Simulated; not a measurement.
# LaRuSi (LaSiRu-type): exact exchange against the cheap answer, part 2 of 4

Aim: see how the gap and pressure of LaRuSi (LaSiRu-type) move with the amount and range of exact exchange, and what each run costs.

unnamed code; DFT at several levels, plane waves, PAW. Earlier steps stand in the parts before.

**3. ωPBEh**

The input, input.yaml:

```yaml
crystal:
  lattice:
    - [4.2337506854, 0.0, 0.0]
    - [0.0, 4.2337506854, 0.0]
    - [0.0, 0.0, 7.0021359383]
  atoms:
    - { symbol: La, position: [0.5, 0.0, 0.678820039] }
    - { symbol: La, position: [0.0, 0.5, 0.321179961] }
    - { symbol: Si, position: [0.5, 0.0, 0.1702248609] }
    - { symbol: Si, position: [0.0, 0.5, 0.8297751391] }
    - { symbol: Ru, position: [0.0, 0.0, 0.0] }
    - { symbol: Ru, position: [0.5, 0.5, 0.0] }
basis:
  ecutwfc: 420
  ecutrho_ratio: 4
kpoints:
  mp_grid: { grid: [4, 4, 4] }
hamiltonian:
  xc: wpbeh
scf:
  occupations: { method: gaussian, width: 0.05 }
  n_extra_bands: 16
output:
  forces: true
  stress: true
  eigenvalues: true
  populations: true
  hubbard: { sites: [{ species: La, l: f }] }
  dos: { projected: true, de: 0.02 }
  write_density: true
  write_potential: true
  elf: true
  volumetric_format: npy
```

Run with:

```
dft run input.yaml --threads 8 --pin off --max-ram 12288MiB --backend cpu --events-out ev --progress --plain --runs-dir out
```

The log of the run:

```text
Warning: output.stress: scf.convergence.dr2_threshold = 1e-7 eV (the SCF's general default) is looser than the 6e-10 eV advised for a printed stress (1e-10 eV for each atom of the cell: 6). What an SCF threshold leaves in a stress goes as its square root, and in the free energy as the threshold itself, and one threshold admits the most on a small cell: of the crystals measured, under no hybrid functional and no lock of the moments, on runs that ended without the residual-converged pass, on stresses that held no estimate of that error, the worst erred by over 100 MPa in a component at 1e-7 eV an atom and by under 5 at 1e-10. Set scf.convergence.dr2_threshold to 6e-10 eV or tighter. The threshold is an SCF's pass mark: one that does not reach it within its budget of iterations ends unconverged, or closes short of it on a stop that the run arms, and scf.convergence.dr2_threshold's page says what that costs each kind of run
Warning: output.stress: scf.exx.energy_threshold = 1e-6 eV is looser than the 6e-8 eV advised for a stress under a hybrid functional (1e-8 eV for each atom of the cell: 6). Every SCF of the exchange loop can meet its threshold on dr2 while the loop round them stops early: no threshold on dr2 bounds what that leaves in the stress. Set scf.exx.energy_threshold to 6e-8 eV or tighter. The threshold is the loop's pass mark: a loop that does not reach it within its budget of cycles ends unconverged, and scf.exx.energy_threshold's page has the law
Warning: RAYON_NUM_THREADS=8 ignored (pool sized by the plan → 8); use --threads N
La: projections on atomic orbitals take those of the free atom [Kr 4d10] 4f0 5s2 5p6 5d1 6s2, of charge +0.00 (hamiltonian.pseudopotentials.projection_atoms); the dataset's partial waves leave at most 1.9e-5 of an orbital's norm unspanned inside its sphere
scf.n_extra_bands = 16 over 31 filled bands (N_el = 62.0): the run solves 47 bands
Engine: dft, aarch64-unknown-linux-gnu
Pseudopotentials: kind: paw
Pseudopotential: La, paw, valence charge 11, recommended cutoff 420 eV (normal), La.paw
Pseudopotential: Si, paw, valence charge 4, recommended cutoff 420 eV (normal), Si.paw
Pseudopotential: Ru, paw, valence charge 16, recommended cutoff 420 eV (normal), Ru.paw
Functional definition: wPBEh
  parameter a = 0.25
  parameter omega = 0.11/bohr
  exchange = wpbe_x - a*pbe_x_sr(omega) + a*exact_x_sr(omega)
  correlation = pbe_c
Crystal: 6 atoms, lattice volume = 125.511 Å³
Basis set: ecut = 420 eV, 2447 PW (Γ), exchange–correlation on 60×60×96 points (8 copies of the dense FFT grid, shifted against one another)
Bands: 47, of which v1, the nominal top of the filled ones, is band 31 counted from 1 (30 counted from 0)
Symmetry: 16 space group operations
Space group: P4/nmm (ITA 129), of the structure as read, at distance tolerance 5.0e-5 Å
k-points: 18 of 64
Non-local potential: La, projectors of the file, l = 0: 3, l = 1: 2, l = 2: 2, l = 3: 3
Non-local potential: Si, projectors of the file, l = 0: 2, l = 1: 2, l = 2: 2
Non-local potential: Ru, projectors of the file, l = 0: 3, l = 1: 2, l = 2: 2, l = 3: 1
PAW form: soft (Blöchl's): semilocal exchange-correlation on the pseudo side does not see the compensation charge
PAW frozen core: La, regenerated for the run's functional, and the local potential with it (the file was generated under x = pbe(κ = 0.804, μ = 0.2195149727645171), c = pbe(β = 0.06672455060314922))
PAW frozen core: Si, regenerated for the run's functional, and the local potential with it (the file was generated under x = pbe(κ = 0.804, μ = 0.2195149727645171), c = pbe(β = 0.06672455060314922))
PAW frozen core: Ru, regenerated for the run's functional, and the local potential with it (the file was generated under x = pbe(κ = 0.804, μ = 0.2195149727645171), c = pbe(β = 0.06672455060314922))
PAW one-centre angular grid: La, 590 points (default); XC on 64 Gauss nodes
PAW one-centre angular grid: Si, 110 points (default); XC on 64 Gauss nodes
PAW one-centre angular grid: Ru, 590 points (default); XC on 64 Gauss nodes
Initial density: superposition of atomic densities (neutral atoms: chi_scale 0, normalization atom), corrected by the library's trained network
Initial wavefunctions: pseudopotential atomic-orbital guess
Functional: x = wpbeh, c = pbe(β = 0.06672455060314922), warm-up for x = wpbeh + 0.25 (exact − pbe) at short range (hse, ω = 0.20786987370883472 Å⁻¹), c = pbe(β = 0.06672455060314922); HSE06 as its authors and Libxc compose it (pw.x's `hse`: `xc: hse06`)
SCF iter   1: F=—  HF=-25521.696950 eV  |F-HF|=—  |Δ(HF+E_count)|=         —  Δρ=4.57e-3  dr2=5.80e-2  ethr=1.77e-3  ⟨swp⟩=5.1  Hψ=3756  notcnv=0
preconditioner: auto → Kerker (q_TF=auto, 2.426 Å⁻¹)  [metal: Δε(μ)=0.030 eV  Ē_g=8.877 eV  σ=0.050 eV  W_gap=0.31  n_scr=36 (ndim 8)  ℏωp=21.5 eV  f_vac=0.000  D(μ)=6.20/eV (n_scr^D=50)]
SCF iter   2: F=—  HF=-25521.693625 eV  |F-HF|=—  |Δ(HF+E_count)|=   3.33e-3  Δρ=2.41e-3  dr2=1.80e-2  ethr=9.35e-5  ⟨swp⟩=3.6  Hψ=1828  notcnv=0
iter 3 solved again at ethr=8.14e-7 eV; its pass at ethr=2.91e-5 eV (dr2=5.05e-4 eV) is discarded
SCF iter   3: F=—  HF=-25521.692249 eV  |F-HF|=—  |Δ(HF+E_count)|=   1.38e-3  Δρ=6.18e-4  dr2=5.56e-4  ethr=8.14e-7  ⟨swp⟩=3.6  Hψ=3848  notcnv=0
SCF iter   4: F=—  HF=-25521.692191 eV  |F-HF|=—  |Δ(HF+E_count)|=   5.84e-5  Δρ=2.98e-4  dr2=3.05e-4  ethr=8.14e-7  ⟨swp⟩=3.8  Hψ=1779  notcnv=0
SCF iter   5: F=—  HF=-25521.692164 eV  |F-HF|=—  |Δ(HF+E_count)|=   2.74e-5  Δρ=1.15e-4  dr2=5.37e-5  ethr=4.92e-7  ⟨swp⟩=2.0  Hψ=1409  notcnv=0
SCF iter   6: F=—  HF=-25521.692162 eV  |F-HF|=—  |Δ(HF+E_count)|=   1.44e-6  Δρ=2.59e-5  dr2=1.27e-6  ethr=8.66e-8  ⟨swp⟩=3.9  Hψ=1635  notcnv=0
SCF iter   7: F=—  HF=-25521.692162 eV  |F-HF|=—  |Δ(HF+E_count)|=   3.31e-7  Δρ=9.55e-6  dr2=1.74e-7  ethr=2.05e-9  ⟨swp⟩=4.6  Hψ=2217  notcnv=0
SCF iter   8: F=—  HF=-25521.692162 eV  |F-HF|=—  |Δ(HF+E_count)|=   2.44e-8  Δρ=2.16e-6  dr2=9.93e-9  ethr=2.80e-10  ⟨swp⟩=3.7  Hψ=1574  notcnv=0  defer=1
SCF iter   9: F=-25521.692162 eV  HF=-25521.692162 eV  |F-HF|=2.04e-10  |Δ(HF+E_count)|=   1.92e-9  Δρ=4.47e-7  dr2=3.84e-10  ethr=1.60e-11  ⟨swp⟩=5.0  Hψ=2000  notcnv=0
SCF 1 converged in 9 iterations: F = -25521.692162 eV  dr2 = 3.84e-10
Initial density: handed on by an earlier stage of this run
Initial wavefunctions: those handed on with the density
Functional: x = wpbeh + 0.25 (exact − pbe) at short range (hse, ω = 0.20786987370883472 Å⁻¹), c = pbe(β = 0.06672455060314922); HSE06 as its authors and Libxc compose it (pw.x's `hse`: `xc: hse06`)
Exchange kernel: α = 0.2500, screened, ω = 0.2079 Å⁻¹, Wigner–Seitz truncation, v(0) = 1041.7416 eV·Å³, q-mesh 4×4×4, nearest image of the exchange supercell L = 16.94 Å, pair-density grid 20×20×32, without the augmentation charges, whose exchange is taken in its separable form by FFT convolution over the k-point mesh (sized by the pseudopotential files, 30×30×48 at the most), smooth part of the exact exchange by density-matrix convolution
Frozen-core exchange: fock
[... 2 lines left out ...]
eigensolver tolerance schedule calibrated: the retry pair's looser diagonalisation under-reported the residual by θ = 0.27 (0.12/decade); ethr = c·dr2/N_el runs at the constant in force after the calibration composes with the one it found (an armed cap, an earlier calibration), c = 6.4e-2
preconditioner: auto → none  [insulator: Δε(μ)=0.151 eV  Ē_g=11.404 eV  σ=0.050 eV  W_gap=0.65  n_scr=36 (ndim 8)  ℏωp=21.5 eV  f_vac=0.000  D(μ)=3.82/eV (n_scr^D=36)]
[... 1 line left out ...]
preconditioner: auto → Kerker (q_TF=auto, 2.426 Å⁻¹)  [metal: Δε(μ)=0.019 eV  Ē_g=10.791 eV  σ=0.050 eV  W_gap=0.21  n_scr=36 (ndim 8)  ℏωp=21.5 eV  f_vac=0.000  D(μ)=7.40/eV (n_scr^D=66)]
[... 5 lines left out ...]
SCF 2 stopped early in 7 iterations: F = -25535.613045 eV  dr2 = 1.51e-5
  Residual-converged pass: ⟨swp⟩=4.8  Hψ=2449  notcnv=0  max |occ|·‖R‖ = 6.7e-6 eV (tolerance 6.7e-6 eV)  dr2=1.53e-5  dr2_onsite=1.64e-7  max |Δocc| = 5.1e-8
hybrid outer 1: dexx = +4.082e-2 eV, tail = 1.18e-4 eV
Exchange kernel: α = 0.2500, screened, ω = 0.2079 Å⁻¹, Wigner–Seitz truncation, v(0) = 1041.7416 eV·Å³, q-mesh 4×4×4, nearest image of the exchange supercell L = 16.94 Å, pair-density grid 20×20×32, without the augmentation charges, whose exchange is taken in its separable form by FFT convolution over the k-point mesh (sized by the pseudopotential files, 30×30×48 at the most), smooth part of the exact exchange by density-matrix convolution
Frozen-core exchange: fock
[... 1 line left out ...]
preconditioner: auto → none  [insulator: Δε(μ)=0.101 eV  Ē_g=11.062 eV  σ=0.050 eV  W_gap=0.59  n_scr=36 (ndim 8)  ℏωp=21.5 eV  f_vac=0.000  D(μ)=3.63/eV (n_scr^D=28)]
[... 1 line left out ...]
SCF iter   3: F=—  HF=-25535.612015 eV  |F-HF|=—  |Δ(HF+E_count)|=   3.80e-6  Δρ=4.31e-5  dr2=7.29e-6  ethr=2.01e-8  ⟨swp⟩=5.2  Hψ=1942  notcnv=0  defer=2
SCF iter   4: F=—  HF=-25535.612014 eV  |F-HF|=—  |Δ(HF+E_count)|=   1.16e-6  Δρ=1.13e-5  dr2=2.17e-7  ethr=1.15e-8  ⟨swp⟩=3.8  Hψ=1606  notcnv=0  defer=65
SCF iter   5: F=—  HF=-25535.612014 eV  |F-HF|=—  |Δ(HF+E_count)|=   1.64e-8  Δρ=2.95e-6  dr2=1.17e-8  ethr=3.45e-10  ⟨swp⟩=6.9  Hψ=2641  notcnv=0  defer=3
SCF iter   6: F=—  HF=-25535.612014 eV  |F-HF|=—  |Δ(HF+E_count)|=  7.09e-10  Δρ=1.18e-6  dr2=2.84e-9  ethr=1.77e-11  ⟨swp⟩=7.7  Hψ=2794  notcnv=0  defer=6
SCF iter   7: F=-25535.612014 eV  HF=-25535.612014 eV  |F-HF|=6.55e-11  |Δ(HF+E_count)|=  2.62e-10  Δρ=3.20e-7  dr2=1.08e-10  ethr=4.45e-12  ⟨swp⟩=6.6  Hψ=2205  notcnv=0  defer=71
SCF 3 converged in 7 iterations: F = -25535.612014 eV  dr2 = 1.08e-10
  Residual-converged pass: ⟨swp⟩=3.8  Hψ=2013  notcnv=0  max |occ|·‖R‖ = 2.7e-7 eV (tolerance 2.7e-7 eV)  dr2=1.17e-10  dr2_onsite=6.58e-12  max |Δocc| = 5.8e-12
hybrid outer 2: dexx = +5.218e-6 eV, tail = 4.23e-8 eV, Δε = 3.86e-3 eV (about 8.06e-5 eV left of the loop's levels), ΔF = 9.52e-3 eV/Å (tail 1.01e-3)
Exchange kernel: α = 0.2500, screened, ω = 0.2079 Å⁻¹, Wigner–Seitz truncation, v(0) = 1041.7416 eV·Å³, q-mesh 4×4×4, nearest image of the exchange supercell L = 16.94 Å, pair-density grid 20×20×32, without the augmentation charges, whose exchange is taken in its separable form by FFT convolution over the k-point mesh (sized by the pseudopotential files, 30×30×48 at the most), smooth part of the exact exchange by density-matrix convolution
Frozen-core exchange: fock
SCF iter   1: F=—  HF=-25535.612014 eV  |F-HF|=—  |Δ(HF+E_count)|=         —  Δρ=3.07e-6  dr2=3.50e-9  ethr=3.41e-10  ⟨swp⟩=10.2  Hψ=2987  notcnv=0
preconditioner: auto → none  [insulator: Δε(μ)=0.102 eV  Ē_g=11.061 eV  σ=0.050 eV  W_gap=0.59  n_scr=36 (ndim 8)  ℏωp=21.5 eV  f_vac=0.000  D(μ)=3.64/eV (n_scr^D=28)]
SCF iter   2: F=—  HF=-25535.612014 eV  |F-HF|=—  |Δ(HF+E_count)|=   2.59e-9  Δρ=2.10e-6  dr2=1.03e-9  ethr=4.74e-12  ⟨swp⟩=6.7  Hψ=2400  notcnv=0  defer=36
SCF iter   3: F=—  HF=-25535.612014 eV  |F-HF|=—  |Δ(HF+E_count)|=  3.17e-10  Δρ=1.01e-6  dr2=2.37e-9  ethr=1.96e-12 (applied; sched 1.58e-12)  ⟨swp⟩=5.7  Hψ=2134  notcnv=0  defer=64
SCF iter   4: F=—  HF=-25535.612014 eV  |F-HF|=—  |Δ(HF+E_count)|=  5.09e-11  Δρ=7.24e-7  dr2=2.22e-9  ethr=1.88e-12 (applied; sched 1.58e-12)  ⟨swp⟩=6.8  Hψ=2225  notcnv=0  defer=23
SCF iter   5: F=-25535.612014 eV  HF=-25535.612014 eV  |F-HF|=3.78e-10  |Δ(HF+E_count)|=  2.95e-10  Δρ=3.18e-7  dr2=3.98e-10  ethr=1.58e-12  ⟨swp⟩=3.0  Hψ=1547  notcnv=0  defer=68
SCF 4 converged in 5 iterations: F = -25535.612014 eV  dr2 = 3.98e-10
  Residual-converged pass: ⟨swp⟩=3.4  Hψ=1935  notcnv=0  max |occ|·‖R‖ = 2.7e-7 eV (tolerance 2.7e-7 eV)  dr2=3.28e-10  dr2_onsite=4.65e-12  max |Δocc| = 6.6e-12
hybrid outer 3: dexx = +5.143e-9 eV, tail = 8.37e-10 eV, Δε = 1.27e-4 eV (about 2.10e-5 eV left of the loop's levels), ΔF = 1.87e-4 eV/Å (tail 2.86e-4)
hybrid SCF converged: 3 outer / 19 inner (+9 warm-up), last move |dexx| = 5.14e-9 eV, tail = 8.37e-10 eV
Stability not checked: this state was not tested for a lower state beside it, because the functional holds exact exchange (a hybrid, or Hartree-Fock), whose exchange loop this test does not read (fock_operator; see scf.lower_state_search)
Free energy (F): -25535.612014 eV
Frozen-core exchange: fock
Harris-Foulkes:  -25535.612014 eV  (|F-HF|=3.78e-10)
Internal energy: -25535.607459 eV  (E = F + TS)
E sigma→0 (E₀):  -25535.609737 eV
Entropy (-TS):   -0.004555 eV (-0.759 meV/atom)
Fermi energy:    13.692228 eV
--- Per-component energies (eV) ---
  E_band       = -457.499762
  E_kinetic    = 1507.030852
  E_local      = -6124.104280  (includes V_loc(G=0)·N_el)
  E_nonlocal   = 920.687055
  E_hartree    = 2393.942558
  E_xc         = -624.966710
  E_vxc        = -697.738802  (∫ρ·V_xc dr)
  E_exx        = -164.973749  (= α·E_x^exact, valence–valence)
  E_paw        = -18764.801438  (= ΣΔE_a)
  E_vpaw       = -521.310179  (= ΣTr[D̂ρ^β])
  E_aug_tail   = -0.000316  (compensation charges beyond the density's cutoff)
  E_ewald      = -4677.004062
  E_core_change = -1.417367  (= ΣΔE_core)
  E_smearing   = -0.004555  (= −TS)
  E_closure    = -0.000003  (closes the sum)
  Σ components = -25535.612014   (vs F -25535.612014, Δ=3.64e-12)
--- Forces (eV/Å), atoms counted from 1 ---
  atom   1  La     0.00000000     0.00000000     0.17973953
  atom   2  La     0.00000000     0.00000000    -0.17973953
  atom   3  Si     0.00000000     0.00000000    -0.54015547
  atom   4  Si     0.00000000     0.00000000     0.54015547
  atom   5  Ru     0.00000000     0.00000000     0.00000000
  atom   6  Ru     0.00000000     0.00000000     0.00000000
  max |Σ_I F_I| component: 0.00e0 eV/Å
--- Stress (GPa, compression-positive) ---
        0.773475       0.000000       0.000000
        0.000000       0.773475       0.000000
        0.000000       0.000000       0.197204
  P = ⅓ Tr σ = 0.5814 GPa (5.814 kbar)
--- Band table (eV; the first three rows and the last of 18) ---
  k-point 0: bands = ["-62.7125", "-62.6752", "-31.5330", "-31.5330", "-31.3027", "-31.3027", "-31.2668", "-31.2144", "-21.3871", "-21.2811", "-4.3583", "-4.0510", "-4.0510", "-3.8850", "-3.8159", "-3.8159", "3.4188", "4.5202", "8.3877", "9.1501", "9.1501", "9.4404", "9.5352", "10.7069", "11.2578", "11.2578", "13.0487", "13.0606", "13.0606", "13.5372", "14.3039", "14.6361", "14.9483", "15.6242", "16.4840", "16.7185", "16.7185", "16.8593", "16.8593", "16.8915", "17.3086", "18.0379", "18.2658", "18.3321", "18.3321", "18.3461", "18.4552"]
  k-point 1: bands = ["-62.7125", "-62.6752", "-31.5330", "-31.5330", "-31.3027", "-31.3027", "-31.2667", "-31.2143", "-21.3826", "-21.2856", "-4.3153", "-4.0599", "-4.0599", "-3.9451", "-3.8066", "-3.8066", "3.5946", "4.5484", "8.2693", "8.9638", "9.1581", "9.1581", "9.5370", "10.8699", "11.2371", "11.2371", "13.0378", "13.1279", "13.1279", "13.3177", "13.4155", "15.0237", "15.6243", "16.0338", "16.1513", "16.1513", "16.6332", "17.2686", "17.2686", "17.2732", "17.6656", "17.8923", "18.2000", "18.2000", "18.2618", "18.2893", "18.4530"]
  k-point 2: bands = ["-62.7125", "-62.6752", "-31.5330", "-31.5330", "-31.3027", "-31.3027", "-31.2667", "-31.2143", "-21.3777", "-21.2906", "-4.2524", "-4.0682", "-4.0682", "-4.0249", "-3.7979", "-3.7979", "3.8058", "4.5525", "8.2402", "8.4412", "9.1665", "9.1665", "9.5387", "11.0990", "11.2128", "11.2128", "12.6738", "13.0631", "13.2179", "13.2179", "13.2820", "15.4538", "15.6244", "15.7592", "15.7592", "16.4865", "16.8400", "17.5854", "17.7450", "17.7450", "17.8953", "17.8953", "17.9690", "18.0099", "18.1345", "18.3704", "18.4511"]
  k-point 17: bands = ["-62.6937", "-62.6937", "-31.5604", "-31.5604", "-31.2830", "-31.2830", "-31.2370", "-31.2370", "-21.2956", "-21.2956", "-4.3985", "-4.3985", "-4.0639", "-4.0639", "-4.0310", "-4.0310", "4.9205", "4.9205", "8.2302", "8.2302", "10.5509", "10.5509", "10.9616", "10.9616", "11.2199", "11.2199", "11.9358", "11.9358", "12.4641", "12.4641", "13.1143", "13.1143", "14.8027", "14.8027", "16.1166", "16.1166", "17.7491", "17.7491", "17.8998", "17.8998", "18.1024", "18.1024", "18.2984", "18.2984", "18.3522", "18.3522", "18.4331"]
--- Löwdin populations: 6 sites ---
  site symbol       q [e]
     0     La     10.7957
     1     La     10.7957
     2     Si      4.0782
     3     Si      4.0782
     4     Ru     15.9597
     5     Ru     15.9597
  spilling = 0.005367 (of n_electrons = 62.000000)
--- Occupation matrices: 2 shells (Löwdin-built; ε = 2.00e-2, provisional) ---
  La0 f_4F: site group C4v (4mm)
  La0 f_4F -      Tr n = 0.0674  λ = 0.008 0.009 0.009 0.010 0.010 0.010 0.011  [7× z3 0.14 E(0.57)]
  La1 f_4F: site group C4v (4mm)
  La1 f_4F -      Tr n = 0.0674  λ = 0.008 0.009 0.009 0.010 0.010 0.010 0.011  [7× z3 0.14 E(0.57)]
  Tr n, λ and their labels are of the run-group-symmetrised matrices; stabiliser: 32 of 32 elements of G0×{1,Θ} (closed), max defect 3.6e-17 at τ = 4.2e-3
```

Run time: 30 s. Hardware: 8 threads of Arm Neoverse V2, shared host; peak memory 2.9 GiB.

Result: volume 20.918 Å³/atom, pressure 0.58 GPa, metallic.

States per cell in windows of 1 eV (zero at the Fermi level), total and by projection:

| from | to | total | Ru 4d | La 5d | Si 3p | La 4f |
| --- | --- | --- | --- | --- | --- | --- |
| -7 | -6 | 0.00 | 0.00 | 0.00 | 0.00 | 0.00 |
| -6 | -5 | 1.24 | 0.51 | 0.15 | 0.37 | 0.01 |
| -5 | -4 | 4.59 | 2.18 | 0.44 | 1.34 | 0.03 |
| -4 | -3 | 5.43 | 3.25 | 0.58 | 1.20 | 0.03 |
| -3 | -2 | 4.93 | 3.02 | 0.50 | 0.96 | 0.05 |
| -2 | -1 | 6.68 | 4.30 | 1.04 | 0.83 | 0.08 |
| -1 | 0 | 2.63 | 0.85 | 1.06 | 0.41 | 0.05 |
| 0 | 1 | 2.63 | 0.47 | 1.40 | 0.37 | 0.08 |
| 1 | 2 | 3.84 | 0.86 | 1.98 | 0.36 | 0.22 |
| 2 | 3 | 4.06 | 1.44 | 1.30 | 0.56 | 0.41 |
| 3 | 4 | 5.17 | 0.52 | 1.81 | 0.34 | 1.90 |

Below -7 eV the file holds 4.0 more states, down to its end at -10 eV.

The projection uses the shells of the potentials' files: it has no valence p orbitals on Ru, so such weight is missing from the shares.

Density in a lattice plane of the grid's cell (edges 4.23 and 7.00 Å, at 0.000 of the third edge), which holds La and Si and Ru.

Ten even steps from '0' (0.05 e/Å³) to '9' (10.05 e/Å³):
```
86300000000036
32100000000012
00000000000000
00000001000000
00000111110000
00000111110000
00000111110000
00000111110000
00000001000000
00000000000000
00000000000000
00000000000000
00000000000000
00000000000000
00000000000000
00000000000000
00000000000000
32100000000012
86300000000036
98410000000148
```
Columns run along the first of these edges and rows up along the second, over one cell in 14 and 20 even steps from the bottom left corner. Atoms in the plane (fractional): La at (0.50, 0.68), Si at (0.50, 0.17), Ru at (0.00, 0.00).

ELF in the same plane.

Ten even steps from '0' (0.04) to '9' (0.89):
```
57732222222377
65422100012245
22221123211222
33213788873123
32127986897212
21148820288411
11159830389511
11038986898301
21014788874101
22101133311012
22111111111112
11235666665321
11247999997421
22358999998532
33467766677643
33467535357643
22357524257532
65446632366445
57634665664367
15742454542475
```
Columns run along the first of these edges and rows up along the second, over one cell in 14 and 20 even steps from the bottom left corner. Atoms in the plane (fractional): La at (0.50, 0.68), Si at (0.50, 0.17), Ru at (0.00, 0.00).

Both are smooth fields of the valence electrons: close to the nuclei they are not physical.

The highest ELF values outside the cores: 0.91 beside Si, off the lines to its neighbours, 1.1 Å from Si.

[end of part 2 of 4]
